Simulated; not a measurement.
# BGeHO (triplet): trial inputs and their diagnosis at a displaced geometry (v2)

2 inputs are run for BGeHO (triplet) as typed; the log has to tell whether the result can be used and what must change.

Computed with an electronic-structure code, Gaussian basis. Level: the settings change from run to run.

18 further runs of the same task are left out: 6 that didn't finish, 12 set aside as unsound or not needed. Runs told in other sessions of the task aren't counted.

## (1) What is computed

The geometry is a PBE0/def2-TZVP stationary point (not a proven minimum) with its atoms shifted at random (size 0.100 Å). No spin-orbit coupling is included. The filled d shell of Ge may be among the frozen orbitals whatever the setting's name suggests.

4 atoms, charge 0, spin multiplicity 3.

Atoms are counted from 1 here; the program's logs count them from 0.

Bond lengths: B1–Ge2 2.021 Å, Ge2–O3 1.667 Å, Ge2–H4 1.467 Å. Angles: B1–Ge2–O3 121.4°, B1–Ge2–H4 109.7°, O3–Ge2–H4 127.1°.

## (2) Input 1

in.yaml reads:

```yaml
crystal:
  periodic: [false, false, false]
  atoms:
    - {symbol: B, position_ang: [0.133325, -0.775529, 1.793285]}
    - {symbol: Ge, position_ang: [-0.031549, 0.219603, 0.042127]}
    - {symbol: O, position_ang: [0.045072, -0.577538, -1.420258]}
    - {symbol: H, position_ang: [0.128180, 1.659373, 0.273807]}
basis:
  gaussian: {orbitals: def2-SVPD, fitting: {mean_field: def2-universal-jkfit}}
magnetization: {spin_polarized: false, initial_magnetization: 2}
hamiltonian: {pseudopotentials: {relativity: none}}
correlation: {active_space: {ras: {orbitals: [6, 2, 65], electrons: 14, max_holes: 2, max_particles: 2}, fixed_orbitals: true}}
output: {forces: true}
```

On the command line:

```sh
$ dft run in.yaml --threads 1 --pin off --events-out ev --progress --plain --max-ram 2393MiB
```

What it wrote:

```text
Functional definition: HF
  name "HF"
  cite "Fock, Z. Phys. 61, 126 (1930) doi:10.1007/BF01340294"
  parent pbe
  exchange = exact_x
  correlation = 0
436 factors; integrals over basis functions are off by at most 3.1e-1 eV
mean field evaluation 1: about -59175.8946 eV, gradient 4.9e1 eV
mean field evaluation 2: about -59136.6778 eV, gradient 1.1e2 eV
mean field evaluation 4: about -59183.3691 eV, gradient 9.2e0 eV
mean field evaluation 8: about -59183.9138 eV, gradient 2.3e-1 eV
mean field evaluation 16: about -59183.9130 eV, gradient 2.2e-1 eV
mean field evaluation 32: about -59182.2359 eV, gradient 3.5e0 eV
mean field evaluation 64: about -59183.3692 eV, gradient 9.2e0 eV
mean field -59183.91484495 eV, -2174.9687542538 hartree, gradient 1.5e-6 eV, S^2 2.000000; 7 other end points of the search recorded, 0 dependent functions left out
reference -59183.91484495 eV, -2174.9687542538 hartree; 24, 22 occupied and 65, 67 virtual orbitals, 436 factors
Error: with vectors over 1307539 determinants and the model space of their search the run needs 2.95 GiB of the host's memory, and 2.33 GiB are given
refused for memory
```

Wall time 7.5 s (1 thread of Arm Neoverse V1, shared host).

What is wrong: The program refused it for memory. The method needs more than --max-ram allows. Cure: a smaller space or basis, or more memory.

## (3) Input 2

in.yaml reads:

```yaml
crystal:
  periodic: [false, false, false]
  atoms:
    - {symbol: B, position_ang: [0.133325, -0.775529, 1.793285]}
    - {symbol: Ge, position_ang: [-0.031549, 0.219603, 0.042127]}
    - {symbol: O, position_ang: [0.045072, -0.577538, -1.420258]}
    - {symbol: H, position_ang: [0.128180, 1.659373, 0.273807]}
basis:
  gaussian: {orbitals: 6-31G}
magnetization: {spin_polarized: false, initial_magnetization: 2}
hamiltonian: {xc: r2scan}
correlation: {active_space: {window: {electrons: 4, orbitals: 4}}}
scf: {omitted_lower_state_checks: [cluster_reference]}
```

Same command.

What it wrote:

```text
Error: invalid value for `correlation.active_space`: it starts from restricted Hartree–Fock orbitals; set hamiltonian.xc: hf without magnetization.spin_polarized
```

Wall time 0.03 s (1 thread of Arm Neoverse V1, shared host).

**Diagnosis.** The run was refused. An active space is asked on a functional's orbitals. Cure: start from Hartree-Fock.

## (4) How the runs ended

```
input              level          ended                                                cause    time
    1     CISD/def2-SVPD  out of memory          the method needs more than --max-ram allows   7.5 s
    2  CASSCF(4,4)/6-31G        refused  an active space is asked on a functional's orbitals  0.03 s
```

1 out of memory, 1 refused.
